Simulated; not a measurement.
# CH₃BOSe: one molecule under many settings

How do the results and run time of CH₃BOSe respond when the settings are drawn wide?

The runs use an electronic-structure code, Gaussian basis; the settings change from run to run.

**1. The relaxed structure**

An earlier PBE0-D4/def2-TZVP relaxation fixed the geometry.

SMILES `[SeH]C1BO1`, 7 atoms, charge 0, spin multiplicity 1.

Atoms are counted from 1 here; the program's logs count them from 0.

Bond lengths: Se1–C2 1.911 Å, Se1–H5 1.469 Å, C2–B3 1.507 Å, C2–O4 1.507 Å, C2–H6 1.085 Å, B3–O4 1.327 Å, B3–H7 1.183 Å. Angles: C2–Se1–H5 96.1°, Se1–C2–B3 125.3°, Se1–C2–O4 117.4°, Se1–C2–H6 110.9°, B3–C2–O4 52.3°, B3–C2–H6 122.8°, O4–C2–H6 111.5°, C2–B3–O4 63.9°, C2–B3–H7 157.7°, O4–B3–H7 138.3°, C2–O4–B3 63.9°.

**2. B97M-V/aug-cc-pVTZ**

Contents of in.yaml:

```yaml
crystal:
  periodic: [false, false, false]
  atoms:
    - {symbol: Se, position_ang: [-1.602810, 0.728452, -0.772642]}
    - {symbol: C, position_ang: [-0.309461, 0.166987, 0.517897]}
    - {symbol: B, position_ang: [1.017041, -0.474540, 0.200249]}
    - {symbol: O, position_ang: [0.039303, -1.298495, 0.556392]}
    - {symbol: H, position_ang: [-0.668356, 0.808974, -1.903836]}
    - {symbol: H, position_ang: [-0.560231, 0.541238, 1.504880]}
    - {symbol: H, position_ang: [2.145815, -0.540716, -0.148640]}
basis:
  gaussian: {orbitals: aug-cc-pVTZ}
hamiltonian: {xc: {name: B97M-V}}
```

On the command line:

```console
> dft run in.yaml --threads 2 --pin off --events-out ev --progress --plain --max-ram 4352MiB
```

Output:

```text
Functional definition: B97M-V
  name "B97M-V"
  cite "Mardirossian & Head-Gordon, J. Chem. Phys. 142, 074111 (2015) doi:10.1063/1.4907719"
  cite "Becke, J. Chem. Phys. 107, 8554 (1997) doi:10.1063/1.475007"
  cite "Vydrov & Van Voorhis, J. Chem. Phys. 133, 244103 (2010) doi:10.1063/1.3521275"
  # Of w^i u^j: cxij and so on, Table III.
  parameter cx00 = 1.000
  parameter cx01 = 1.308
  parameter cx02 = 1.901
  parameter cx10 = 0.416
  parameter cx11 = 3.070
  parameter css00 = 1.000
  parameter css02 = -1.855
  parameter css10 = -5.668
  parameter css32 = -20.497
  parameter css42 = -20.364
  parameter cos00 = 1.000
  parameter cos01 = 1.573
  parameter cos03 = -6.298
  parameter cos10 = 2.535
  parameter cos32 = -6.427
  parameter b = 6.0
  parameter c = 0.01
  gx(w, u) = cx00 + cx01*u + cx02*u^2 + (cx10 + cx11*u)*w
  gss(w, u) = css00 + css02*u^2 + css10*w + (css32*w^3 + css42*w^4)*u^2
  gos(w, u) = cos00 + cos01*u + cos03*u^3 + cos10*w + cos32*w^3*u^2
  exchange = spin_sum(e_x_unif_s*gx(b97_w, b97_u_x))
  correlation = spin_sum(e_c_pw_mod_same_spin*gss(b97_w, b97_u_same))
      + integral(e_c_pw_mod_opposite_spin*gos(b97_w_opposite, b97_u_opposite)) + vv10(b, c)
1278 factors; their error is unknown
mean field evaluation 1: about -69139.8368 eV, gradient 6.2e1 eV
mean field evaluation 2: about -69065.1778 eV, gradient 1.7e2 eV
mean field evaluation 4: about -69147.2741 eV, gradient 2.6e1 eV
mean field evaluation 8: about -69148.5898 eV, gradient 2.4e-1 eV
mean field evaluation 16: about -69148.5621 eV, gradient 1.7e-3 eV
mean field -69148.56205542 eV, -2541.1627849577 hartree, gradient 2.2e-5 eV, S^2 0.000000; 0 other end points of the search recorded, 0 dependent functions left out
reference -69148.56213856 eV, -2541.1627880133 hartree; 28, 28 occupied and 238, 238 virtual orbitals, 1278 factors
Total energy: -69148.56213856 eV, -2541.1627880133 hartree
```

It took 23 s on 2 threads of Arm Neoverse V1, shared host; peak memory 0.44 GiB.

**3. wPBEh/6-31G**

Set apart from the defaults: unrestricted orbitals.

Edit in.yaml of step 2 so:

```diff
@@ -11,3 +11,5 @@
 basis:
-  gaussian: {orbitals: aug-cc-pVTZ}
-hamiltonian: {xc: {name: B97M-V}}
+  gaussian: {orbitals: 6-31G}
+magnetization: {spin_polarized: true, initial_magnetization: 0}
+hamiltonian: {xc: {name: wPBEh}}
+output: {forces: true}
```

Launched as before.

Output (excerpt; [...] marks lines left out):

```text
Functional definition: wPBEh
  name "wPBEh"
  cite "Heyd, Scuseria & Ernzerhof, J. Chem. Phys. 118, 8207 (2003) doi:10.1063/1.1564060"
  cite "Krukau, Vydrov, Izmaylov & Scuseria, J. Chem. Phys. 125, 224106 (2006) doi:10.1063/1.2404663"
  cite "Heyd & Scuseria, J. Chem. Phys. 120, 7274 (2004) doi:10.1063/1.1668634"
  cite "Ernzerhof & Perdew, J. Chem. Phys. 109, 3313 (1998) doi:10.1063/1.476928"
  cite "Perdew, Burke & Ernzerhof, Phys. Rev. Lett. 77, 3865 (1996) doi:10.1103/PhysRevLett.77.3865"
  parent pbe
[...]
674 factors; integrals over basis functions are off by at most 4.5e-4 eV
90 factors; integrals over basis functions are off by at most 2.5e-7 eV
[...]
mean field -69134.17076578 eV, -2540.6339148184 hartree, gradient 3.0e-5 eV, S^2 0.000000; 0 other end points of the search recorded, 0 dependent functions left out
[...]
reference -69134.17079269 eV, -2540.6339158074 hartree; 28, 28 occupied and 34, 34 virtual orbitals, 674 factors
Total energy: -69134.17079269 eV, -2540.6339158074 hartree
Atom 0 at    -1.602810     0.728452    -0.772642 Å, force    -0.734665     0.222894    -0.072851 eV/Å
Atom 1 at    -0.309461     0.166987     0.517897 Å, force    -0.450128     1.281431     0.487512 eV/Å
Atom 2 at     1.017041    -0.474540     0.200249 Å, force     1.867150     0.770641    -0.542020 eV/Å
Atom 3 at     0.039303    -1.298495     0.556392 Å, force    -0.857644    -2.368244     0.457280 eV/Å
Atom 4 at    -0.668356     0.808974    -1.903836 Å, force     0.279994     0.016405    -0.324735 eV/Å
Atom 5 at    -0.560231     0.541238     1.504880 Å, force     0.018333     0.063059    -0.038990 eV/Å
Atom 6 at     2.145815    -0.540716    -0.148640 Å, force    -0.123039     0.013814     0.033804 eV/Å
Dipole moment:     0.321365     0.250181    -0.039579 e Å
```

Wall time 2.7 s (2 threads of Arm Neoverse V1, shared host).

Largest force 2.560 eV/Å, dipole 1.97 D, ⟨S²⟩ 0.000.

**4. wB97X/def2-SVPD**

Edit in.yaml of step 3 so:

```diff
@@ -11,5 +11,3 @@
 basis:
-  gaussian: {orbitals: 6-31G}
-magnetization: {spin_polarized: true, initial_magnetization: 0}
-hamiltonian: {xc: {name: wPBEh}}
-output: {forces: true}
+  gaussian: {orbitals: def2-SVPD}
+hamiltonian: {xc: {name: wB97X}}
```

Same command.

Output (excerpt; [...] marks lines left out):

```text
Functional definition: wB97X
  name "wB97X"
  cite "Chai & Head-Gordon, J. Chem. Phys. 128, 084106 (2008) doi:10.1063/1.2834918"
  cite "Becke, J. Chem. Phys. 107, 8554 (1997) doi:10.1063/1.475007"
[...]
  # The coefficients of nought are those of the uniform gas.
[...]
      + exact_x_lr(omega)
[...]
      + integral(e_c_pw_opposite_spin*poly(b97_u_opposite, 1, cos1, cos2, cos3, cos4))
1167 factors; their error is unknown
391 factors; integrals over basis functions are off by at most 2.2e-5 eV
[...]
mean field -69147.46663789 eV, -2541.1225291062 hartree, gradient 8.0e-6 eV, S^2 0.000000; 0 other end points of the search recorded, 0 dependent functions left out
reference -69147.46658686 eV, -2541.1225272308 hartree; 28, 28 occupied and 100, 100 virtual orbitals, 1167 factors
Total energy: -69147.46658686 eV, -2541.1225272308 hartree
```

Wall time 7 s (2 threads of Arm Neoverse V1, shared host); peak memory 0.31 GiB.

**5. BLYP/x2c-TZVPPall**

Set apart from the defaults: density fitting with def2-universal-jkfit.

Edit in.yaml of step 4 so:

```diff
@@ -11,3 +11,3 @@
 basis:
-  gaussian: {orbitals: def2-SVPD}
-hamiltonian: {xc: {name: wB97X}}
+  gaussian: {orbitals: x2c-TZVPPall, fitting: {mean_field: def2-universal-jkfit}}
+hamiltonian: {xc: {name: BLYP}}
```

Same command.

Output:

```text
Functional definition: BLYP
  name "BLYP"
  cite "Becke, Phys. Rev. A 38, 3098 (1988) doi:10.1103/PhysRevA.38.3098"
  cite "Lee, Yang & Parr, Phys. Rev. B 37, 785 (1988) doi:10.1103/PhysRevB.37.785"
  parameter beta = 0.0042
  parameter a = 0.04918
  parameter b = 0.132
  parameter c = 0.2533
  parameter d = 0.349
  exchange = b88_x(beta = beta)
  correlation = lyp_c(a = a, b = b, c = c, d = d)
547 factors; integrals over basis functions are off by at most 1.0e0 eV
mean field evaluation 1: about -69923.1019 eV, gradient 7.2e1 eV
mean field evaluation 2: about -69805.8726 eV, gradient 2.0e2 eV
mean field evaluation 4: about -69931.4664 eV, gradient 3.7e1 eV
mean field evaluation 8: about -69933.9451 eV, gradient 3.0e-1 eV
mean field evaluation 16: about -69933.9439 eV, gradient 4.1e-5 eV
mean field -69933.94385151 eV, -2570.0250336134 hartree, gradient 4.1e-5 eV, S^2 0.000000; 0 other end points of the search recorded, 0 dependent functions left out
reference -69933.94417732 eV, -2570.0250455867 hartree; 28, 28 occupied and 155, 155 virtual orbitals, 547 factors
Total energy: -69933.94417732 eV, -2570.0250455867 hartree
Relativity: scalar
```

Run time: 2.3 s. Hardware: 2 threads of Arm Neoverse V1, shared host.

**6. BLYP/def2-TZVP**

Options: atoms shaken by 0.03 Å, finite nuclei, D3(BJ) with three-body dispersion, high accuracy, the search for lower states set to light.

Contents of in.yaml:

```yaml
crystal:
  periodic: [false, false, false]
  atoms:
    - {symbol: Se, position_ang: [-1.626753, 0.727723, -0.781513]}
    - {symbol: C, position_ang: [-0.331632, 0.180215, 0.518469]}
    - {symbol: B, position_ang: [1.009085, -0.504671, 0.217689]}
    - {symbol: O, position_ang: [0.026086, -1.282908, 0.576786]}
    - {symbol: H, position_ang: [-0.614247, 0.775036, -1.963821]}
    - {symbol: H, position_ang: [-0.488227, 0.485455, 1.419018]}
    - {symbol: H, position_ang: [2.131660, -0.524924, -0.150825]}
basis:
  gaussian: {orbitals: def2-TZVP, nuclear_model: gaussian}
hamiltonian: {xc: {name: BLYP}, dispersion: d3bjatm}
accuracy: high
scf: {lower_state_search: light}
```

Same command.

Output:

```text
Functional definition: BLYP
  name "BLYP"
  cite "Becke, Phys. Rev. A 38, 3098 (1988) doi:10.1103/PhysRevA.38.3098"
  cite "Lee, Yang & Parr, Phys. Rev. B 37, 785 (1988) doi:10.1103/PhysRevB.37.785"
  parameter beta = 0.0042
  parameter a = 0.04918
  parameter b = 0.132
  parameter c = 0.2533
  parameter d = 0.349
  exchange = b88_x(beta = beta)
  correlation = lyp_c(a = a, b = b, c = c, d = d)
2727 factors; integrals over basis functions are off by at most 4.9e-9 eV
mean field evaluation 1: about -69146.8939 eV, gradient 7.6e1 eV
mean field evaluation 2: about -69030.3538 eV, gradient 2.0e2 eV
mean field evaluation 4: about -69156.2138 eV, gradient 3.8e1 eV
mean field evaluation 8: about -69158.8457 eV, gradient 6.8e-1 eV
mean field evaluation 16: about -69158.8415 eV, gradient 2.6e-4 eV
mean field -69158.84152462 eV, -2541.5405484833 hartree, gradient 3.5e-8 eV, S^2 0.000000; 0 other end points of the search recorded, 0 dependent functions left out
reference -69158.84157679 eV, -2541.5405504007 hartree; 28, 28 occupied and 131, 131 virtual orbitals, 2727 factors
Total energy: -69159.13789758 eV, -2541.5514399888 hartree
```

Run time: 9.5 s. Hardware: 2 threads of Arm Neoverse V1, shared host; peak memory 0.54 GiB.

**7. CAM-B3LYP/pcseg-2**

Set apart from the defaults: a point charge of -1.00 e beside it, D3(BJ) dispersion.

Contents of in.yaml:

```yaml
crystal:
  periodic: [false, false, false]
  atoms:
    - {symbol: Se, position_ang: [-1.602810, 0.728452, -0.772642]}
    - {symbol: C, position_ang: [-0.309461, 0.166987, 0.517897]}
    - {symbol: B, position_ang: [1.017041, -0.474540, 0.200249]}
    - {symbol: O, position_ang: [0.039303, -1.298495, 0.556392]}
    - {symbol: H, position_ang: [-0.668356, 0.808974, -1.903836]}
    - {symbol: H, position_ang: [-0.560231, 0.541238, 1.504880]}
    - {symbol: H, position_ang: [2.145815, -0.540716, -0.148640]}
basis:
  gaussian: {orbitals: pcseg-2, point_charges: [{charge: -1.00, position_ang: [6.024, 0.636, 0.181]}]}
hamiltonian: {xc: {name: CAM-B3LYP}, dispersion: d3bj}
output: {forces: true}
```

Same command.

Output (excerpt; [...] marks lines left out):

```text
Functional definition: CAM-B3LYP
  name "CAM-B3LYP"
  cite "Yanai, Tew & Handy, Chem. Phys. Lett. 393, 51 (2004) doi:10.1016/j.cplett.2004.06.011"
  cite "Iikura, Tsuneda, Yanai & Hirao, J. Chem. Phys. 115, 3540 (2001) doi:10.1063/1.1383587"
  cite "Becke, Phys. Rev. A 38, 3098 (1988) doi:10.1103/PhysRevA.38.3098"
  cite "Lee, Yang & Parr, Phys. Rev. B 37, 785 (1988) doi:10.1103/PhysRevB.37.785"
  cite "Vosko, Wilk & Nusair, Can. J. Phys. 58, 1200 (1980) doi:10.1139/p80-159"
[...]
  # Exact exchange under (alpha + beta erf(omega r))/r, Becke's under what is left of 1/r.
[...]
1042 factors; their error is unknown
247 factors; integrals over basis functions are off by at most 3.8e-5 eV
[...]
mean field -69162.73178637 eV, -2541.6835129657 hartree, gradient 4.2e-5 eV, S^2 0.000000; 0 other end points of the search recorded, 0 dependent functions left out
[...]
reference -69162.73191148 eV, -2541.6835175634 hartree; 28, 28 occupied and 147, 147 virtual orbitals, 1042 factors
Total energy: -69162.84124985 eV, -2541.6875356744 hartree
Atom 0 at    -1.602810     0.728452    -0.772642 Å, force    -0.003580     0.001152    -0.142967 eV/Å
Atom 1 at    -0.309461     0.166987     0.517897 Å, force    -0.002049    -0.111968     0.241604 eV/Å
Atom 2 at     1.017041    -0.474540     0.200249 Å, force     0.374773    -0.140918    -0.053379 eV/Å
Atom 3 at     0.039303    -1.298495     0.556392 Å, force    -0.110868     0.196619    -0.016116 eV/Å
Atom 4 at    -0.668356     0.808974    -1.903836 Å, force    -0.065350     0.019707     0.051979 eV/Å
Atom 5 at    -0.560231     0.541238     1.504880 Å, force     0.045411    -0.028293    -0.126280 eV/Å
Atom 6 at     2.145815    -0.540716    -0.148640 Å, force    -0.165151     0.078903     0.048574 eV/Å
Dipole moment:     0.487896     0.201927     0.009457 e Å
```

Run time: 5.5 s. Hardware: 2 threads of Arm Neoverse V1, shared host; peak memory 0.42 GiB.

Largest force 0.404 eV/Å, dipole 2.54 D.

**8. wB97X/def2-TZVPP**

Set apart from the defaults: multiplicity 3, atoms shaken by 0.03 Å, a grid of angular degree 47, the search for lower states set to light.

Contents of in.yaml:

```yaml
crystal:
  periodic: [false, false, false]
  atoms:
    - {symbol: Se, position_ang: [-1.606484, 0.771449, -0.766537]}
    - {symbol: C, position_ang: [-0.310237, 0.146012, 0.488628]}
    - {symbol: B, position_ang: [1.045454, -0.440712, 0.175046]}
    - {symbol: O, position_ang: [0.030392, -1.256000, 0.519721]}
    - {symbol: H, position_ang: [-0.578719, 0.816109, -1.948273]}
    - {symbol: H, position_ang: [-0.563484, 0.557433, 1.515071]}
    - {symbol: H, position_ang: [2.152254, -0.585341, -0.141701]}
basis:
  gaussian: {orbitals: def2-TZVPP, final_grid: {core_spheres: 20, valence_spheres: 16, degree: 47}}
magnetization: {spin_polarized: true, initial_magnetization: 2}
hamiltonian: {xc: {name: wB97X}}
scf: {lower_state_search: light}
output: {forces: true}
```

The command is unchanged.

Output (excerpt; [...] marks lines left out):

```text
Functional definition: wB97X
  name "wB97X"
  cite "Chai & Head-Gordon, J. Chem. Phys. 128, 084106 (2008) doi:10.1063/1.2834918"
  cite "Becke, J. Chem. Phys. 107, 8554 (1997) doi:10.1063/1.475007"
[...]
  # The coefficients of nought are those of the uniform gas.
[...]
      + exact_x_lr(omega)
[...]
      + integral(e_c_pw_opposite_spin*poly(b97_u_opposite, 1, cos1, cos2, cos3, cos4))
1086 factors; their error is unknown
236 factors; integrals over basis functions are off by at most 9.1e-6 eV
[...]
mean field -69154.93279317 eV, -2541.3969052521 hartree, gradient 1.5e-5 eV, S^2 2.008066; 2 other end points of the search recorded, 0 dependent functions left out
[...]
reference -69154.93277062 eV, -2541.3969044233 hartree; 29, 27 occupied and 154, 156 virtual orbitals, 1086 factors
Total energy: -69154.93277062 eV, -2541.3969044233 hartree
Atom 0 at    -1.606484     0.771449    -0.766537 Å, force    -3.213389     0.378443     1.785366 eV/Å
Atom 1 at    -0.310237     0.146012     0.488628 Å, force     0.130074     1.368421     1.601532 eV/Å
Atom 2 at     1.045454    -0.440712     0.175046 Å, force    -0.405635    -0.464626    -0.347237 eV/Å
Atom 3 at     0.030392    -1.256000     0.519721 Å, force     0.306304    -0.287906    -0.303707 eV/Å
Atom 4 at    -0.578719     0.816109    -1.948273 Å, force     2.495369    -0.474325    -1.407626 eV/Å
Atom 5 at    -0.563484     0.557433     1.515071 Å, force     0.139902    -0.552274    -1.351093 eV/Å
Atom 6 at     2.152254    -0.585341    -0.141701 Å, force     0.547376     0.032268     0.022764 eV/Å
Dipole moment:     0.119214     0.120849     0.242284 e Å
```

Wall time 41 s (2 threads of Arm Neoverse V1, shared host); peak memory 0.88 GiB.

Largest force 3.695 eV/Å, dipole 1.42 D, ⟨S²⟩ 2.008.

**9. B2PLYP/cc-pVTZ**

Options: coordinates scaled by 1.25.

Contents of in.yaml:

```yaml
crystal:
  periodic: [false, false, false]
  atoms:
    - {symbol: Se, position_ang: [-2.003512, 0.910566, -0.965802]}
    - {symbol: C, position_ang: [-0.386826, 0.208734, 0.647371]}
    - {symbol: B, position_ang: [1.271301, -0.593175, 0.250311]}
    - {symbol: O, position_ang: [0.049128, -1.623119, 0.695490]}
    - {symbol: H, position_ang: [-0.835445, 1.011217, -2.379795]}
    - {symbol: H, position_ang: [-0.700289, 0.676548, 1.881101]}
    - {symbol: H, position_ang: [2.682268, -0.675895, -0.185801]}
basis:
  gaussian: {orbitals: cc-pVTZ}
hamiltonian: {xc: {name: B2PLYP}}
output: {forces: true}
```

Same command.

Output (excerpt; [...] marks lines left out):

```text
Functional definition: B2PLYP
  name "B2PLYP"
  cite "Grimme, J. Chem. Phys. 124, 034108 (2006) doi:10.1063/1.2148954"
  cite "Becke, Phys. Rev. A 38, 3098 (1988) doi:10.1103/PhysRevA.38.3098"
  cite "Lee, Yang & Parr, Phys. Rev. B 37, 785 (1988) doi:10.1103/PhysRevB.37.785"
[...]
1050 factors; integrals over basis functions are off by at most 1.2e-3 eV
[...]
mean field -69133.19114427 eV, -2540.5979143919 hartree, gradient 9.7e-6 eV, S^2 0.000000; 0 other end points of the search recorded, 0 dependent functions left out
12 core orbitals not correlated: weight in the atoms' cores, before any rotation towards them, 1.000 or more for the frozen orbitals, at most 0.000 for the correlated occupied ones
reference -69133.19130986 eV, -2540.5979204772 hartree; 16, 16 occupied and 147, 147 virtual orbitals, 1050 factors
second order -27.06196842 eV of doubles, -0.00000000 eV of singles
[...]
Total energy: -69140.49804133 eV, -2540.8664379062 hartree
Atom 0 at    -2.003512     0.910566    -0.965802 Å, force     4.105466    -0.791355    -0.568102 eV/Å
Atom 1 at    -0.386826     0.208734     0.647371 Å, force     1.978986    -1.130057     0.973331 eV/Å
Atom 2 at     1.271301    -0.593175     0.250311 Å, force    -4.685459    -2.032444     1.299062 eV/Å
Atom 3 at     0.049128    -1.623119     0.695490 Å, force     3.690931     5.726980    -1.540766 eV/Å
Atom 4 at    -0.835445     1.011217    -2.379795 Å, force    -2.130032    -0.243152     2.779217 eV/Å
Atom 5 at    -0.700289     0.676548     1.881101 Å, force     0.815393    -1.794442    -4.107010 eV/Å
Atom 6 at     2.682268    -0.675895    -0.185801 Å, force    -3.775286     0.264471     1.164267 eV/Å
Dipole moment:     0.324622     0.341892    -0.030296 e Å
```

Run time: 16 s. Hardware: 2 threads of Arm Neoverse V1, shared host; peak memory 0.55 GiB.

Largest force 6.985 eV/Å, dipole 2.27 D.

**10. HSE06/def2-SVP**

Options: D3(BJ) with three-body dispersion.

Contents of in.yaml:

```yaml
crystal:
  periodic: [false, false, false]
  atoms:
    - {symbol: Se, position_ang: [-1.602810, 0.728452, -0.772642]}
    - {symbol: C, position_ang: [-0.309461, 0.166987, 0.517897]}
    - {symbol: B, position_ang: [1.017041, -0.474540, 0.200249]}
    - {symbol: O, position_ang: [0.039303, -1.298495, 0.556392]}
    - {symbol: H, position_ang: [-0.668356, 0.808974, -1.903836]}
    - {symbol: H, position_ang: [-0.560231, 0.541238, 1.504880]}
    - {symbol: H, position_ang: [2.145815, -0.540716, -0.148640]}
basis:
  gaussian: {orbitals: def2-SVP}
hamiltonian: {xc: {name: HSE06}, dispersion: d3bjatm}
```

The command is unchanged.

Output (excerpt; [...] marks lines left out):

```text
Functional definition: HSE06
  name "HSE06"
  cite "Heyd, Scuseria & Ernzerhof, J. Chem. Phys. 118, 8207 (2003) doi:10.1063/1.1564060"
  cite "Krukau, Vydrov, Izmaylov & Scuseria, J. Chem. Phys. 125, 224106 (2006) doi:10.1063/1.2404663"
  cite "Heyd & Scuseria, J. Chem. Phys. 120, 7274 (2004) doi:10.1063/1.1668634"
  cite "Ernzerhof & Perdew, J. Chem. Phys. 109, 3313 (1998) doi:10.1063/1.476928"
  cite "Perdew, Burke & Ernzerhof, Phys. Rev. Lett. 77, 3865 (1996) doi:10.1103/PhysRevLett.77.3865"
  parent pbe
[...]
  # The whole range is PBE's own exchange, as in plane waves. The composition of these papers is wPBEh.
[...]
879 factors; integrals over basis functions are off by at most 1.2e-3 eV
77 factors; integrals over basis functions are off by at most 2.9e-7 eV
[...]
mean field -69134.99053105 eV, -2540.6640406364 hartree, gradient 2.7e-5 eV, S^2 0.000000; 0 other end points of the search recorded, 0 dependent functions left out
reference -69134.99056056 eV, -2540.6640417210 hartree; 28, 28 occupied and 61, 61 virtual orbitals, 879 factors
Total energy: -69135.08174430 eV, -2540.6673926614 hartree
```

It took 1.7 s on 2 threads of Arm Neoverse V1, shared host.

**11. The runs in one table**

```tsv
level	charge	multiplicity	geometry	functions	energy (eV)	time
B97M-V/aug-cc-pVTZ	0	1	relaxed	266	-69148.562	23 s
wPBEh/6-31G	0	1	relaxed	62	-69134.171	2.7 s
wB97X/def2-SVPD	0	1	relaxed	128	-69147.467	7 s
BLYP/x2c-TZVPPall	0	1	relaxed	183	-69933.944	2.3 s
BLYP/def2-TZVP	0	1	shaken	159	-69159.138	9.5 s
CAM-B3LYP/pcseg-2	0	1	relaxed, point charge	175	-69162.841	5.5 s
wB97X/def2-TZVPP	0	3	shaken	183	-69154.933	41 s
B2PLYP/cc-pVTZ	0	1	scaled	175	-69140.498	16 s
HSE06/def2-SVP	0	1	relaxed	89	-69135.082	1.7 s
```

**12. What came out**

| quantity | value |
| --- | --- |
| runs | 9 |
| quickest | HSE06/def2-SVP, 1.7 s |
| slowest | wB97X/def2-TZVPP, 41 s |
| spread of total energies, same state and geometry | 799.8 eV |

wB97X/def2-TZVPP took 24 times as long as HSE06/def2-SVP. Total energies of the same state differ by 800 eV between levels (basis, cores and relativity included), so only differences within one level mean anything. At the PBE0-D4/def2-TZVP geometry and in the same state, other levels leave forces up to 2.56 eV/Å (wPBEh/6-31G), against 7.0 eV/Å where the atoms were moved.
